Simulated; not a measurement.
# ZnPd3 (Pm-3m): spin response to a magnetic field from a Python script

A script is to give the spin response to a magnetic field; the system is ZnPd3 (Pm-3m).

All numbers are computed with an electronic-structure code, driven from Python. Level of theory: DFT r2SCAN, plane waves, PAW.

**1. The structure**

Symmetry: Pm-3m, No. 221, cubic system. Conventional cell: a = 3.877 Å, b = 3.877 Å, c = 3.877 Å, α = 90.00°, β = 90.00°, γ = 90.00°. Around Zn (site symmetry m-3m) lie 12 Pd at 2.74 Å. Pd (site symmetry 4/mmm) has 4 Zn at 2.74 Å and 8 Pd at 2.74 Å as nearest neighbours.

No structure file is read: the coordinates are typed or built in the script.

**2. The script**

The input, zeeman_znpd3.py:

```python
"""Spin moment of ZnPd3 in a magnetic field."""

import dft as az
import numpy as np

lattice = az.Lattice.of(
    (3.87690151, 0.0, 0.0),
    (0.0, 3.87690151, 0.0),
    (0.0, 0.0, 3.87690151),
)
sites = [
    ("Zn", (0.0, 0.0, 0.0)),
    ("Pd", (0.0, 0.5, 0.5)),
    ("Pd", (0.5, 0.0, 0.5)),
    ("Pd", (0.5, 0.5, 0.0)),
]
system = az.Crystal(lattice=lattice)
for symbol, position in sites:
    system = system.atom(symbol, position)

base = (
    system.calculation()
    .kpoints(length=17)
    .basis(17 * az.Ha)
    .functional("r2SCAN")
    .occupations("fermi_dirac", width=0.02)
    .scf(tolerance=1e-09, lower_state_search="light")
    .spin("collinear")
)
# the field acts on the spins alone; such large fields lift the response over the noise
rows = []
for tesla in [-200, 0, 200]:
    summary = (base.magnetic_field(tesla) if tesla else base).run().report
    rows.append((tesla, summary["magnetization_mub"], summary["free_energy_ev"], summary["components"].get("e_zeeman", 0.0)))
print("         B (T)      moment muB            F eV  Zeeman term eV")
for row in rows:
    print(f"{str(row[0]):>14s}  {row[1]:14.4f}  {row[2]:14.5f}  {row[3]:14.5f}")
slope = np.polyfit([row[0] for row in rows], [row[1] for row in rows], 1)[0]
print(f"dM/dB = {1000 * slope:.4f} muB per 1000 T per cell")
```

**3. What the engine is handed**

The engine receives this input (first run):

```yaml
crystal:
  lattice:
    - [3.87690151, 0.0, 0.0]
    - [0.0, 3.87690151, 0.0]
    - [0.0, 0.0, 3.87690151]
  atoms:
    - { symbol: Zn, position: [0.0, 0.0, 0.0] }
    - { symbol: Pd, position: [0.0, 0.5, 0.5] }
    - { symbol: Pd, position: [0.5, 0.0, 0.5] }
    - { symbol: Pd, position: [0.5, 0.5, 0.0] }
basis:
  ecutwfc: 462.593566181796
kpoints:
  mp_grid:
    grid: [4, 4, 4]
hamiltonian:
  xc: r2scan
magnetization:
  spin_polarized: true
  magnetic_field: -200.0
scf:
  convergence:
    dr2_threshold: 1.0e-09
  lower_state_search: light
  occupations:
    method: fermi_dirac
    width: 0.02
```

**4. Launch**

Started as:

```console
python zeeman_znpd3.py
```

Log:

```text
DeckWarning: basis.ecutwfc = 462.593566181796 eV is below the records' recommended 500 eV, and the density's cutoff is lower with it unless basis.ecutrho_ratio is high enough to keep the records' density cutoff: compare with a run at a higher cutoff
RunWarning: this spin-polarised run has no starting moment large enough to seed its density, so its SCF can try parallel moments of its own, which can die out, and starts no order whose moments cancel. Behind that start scf.lower_state_search: light tries no other order and makes no probe for moments, and off searches nothing, so another order or size of moments can lie lower. To look for one, give starting moments (crystal.atoms[].spin, magnetization.per_species, magnetization.initial_magnetization; a zero starts none), or type standard, which sets out from equal channels.
         B (T)      moment muB            F eV  Zeeman term eV
          -200         -0.0620    -24284.20532        -0.00072
             0          0.0000    -24284.20493         0.00000
           200          0.0620    -24284.20532        -0.00072
dM/dB = 0.3102 muB per 1000 T per cell
```

(Warnings from the package without file and line.)

It took 33 s on 1 thread of Arm Neoverse V2, shared host; peak memory 0.49 GiB.

**5. Inputs of later runs**

The engine's inputs for the other runs:

Run 2, against run 1:

```diff
@@ -20 +19,0 @@
-  magnetic_field: -200.0
```

Run 3, against run 1:

```diff
@@ -20 +20 @@
-  magnetic_field: -200.0
+  magnetic_field: 200.0
```

**6. The runs side by side**

One row for each of the 3 runs:

```tsv
run	field (T)	energy from run 1 (meV/atom)	moment (μB/cell)	SCF cycles	CPU time (s)
1	-200.0	0.00	-0.06	26	13
2	0.0	0.10	0.00	15	5.4
3	200.0	0.00	0.06	26	13
```

Energies are free energies F = E - TS of the smeared occupations. 

**7. Outcome**

| quantity | value |
| --- | --- |
| runs compared | 3 |
| range of energy | 0.10 meV/atom |

In words: All 3 runs converged, in 15 to 26 cycles. What to keep in mind:
- The cutoff lies under the one recommended for these potentials.
- The mesh is modest for a metal, so energies can be off by several to tens of meV an atom and pressures by half a GPa or more; differences at equal mesh fare better.
- r2SCAN tends to overestimate the moments of itinerant magnets.
- This cell is a computed structure, which may not be the phase found in nature.
- Orbital magnetism is left out. The response of a metal hangs strongly on mesh and smearing, and a straight-line fit holds only where the moment is linear in the field.
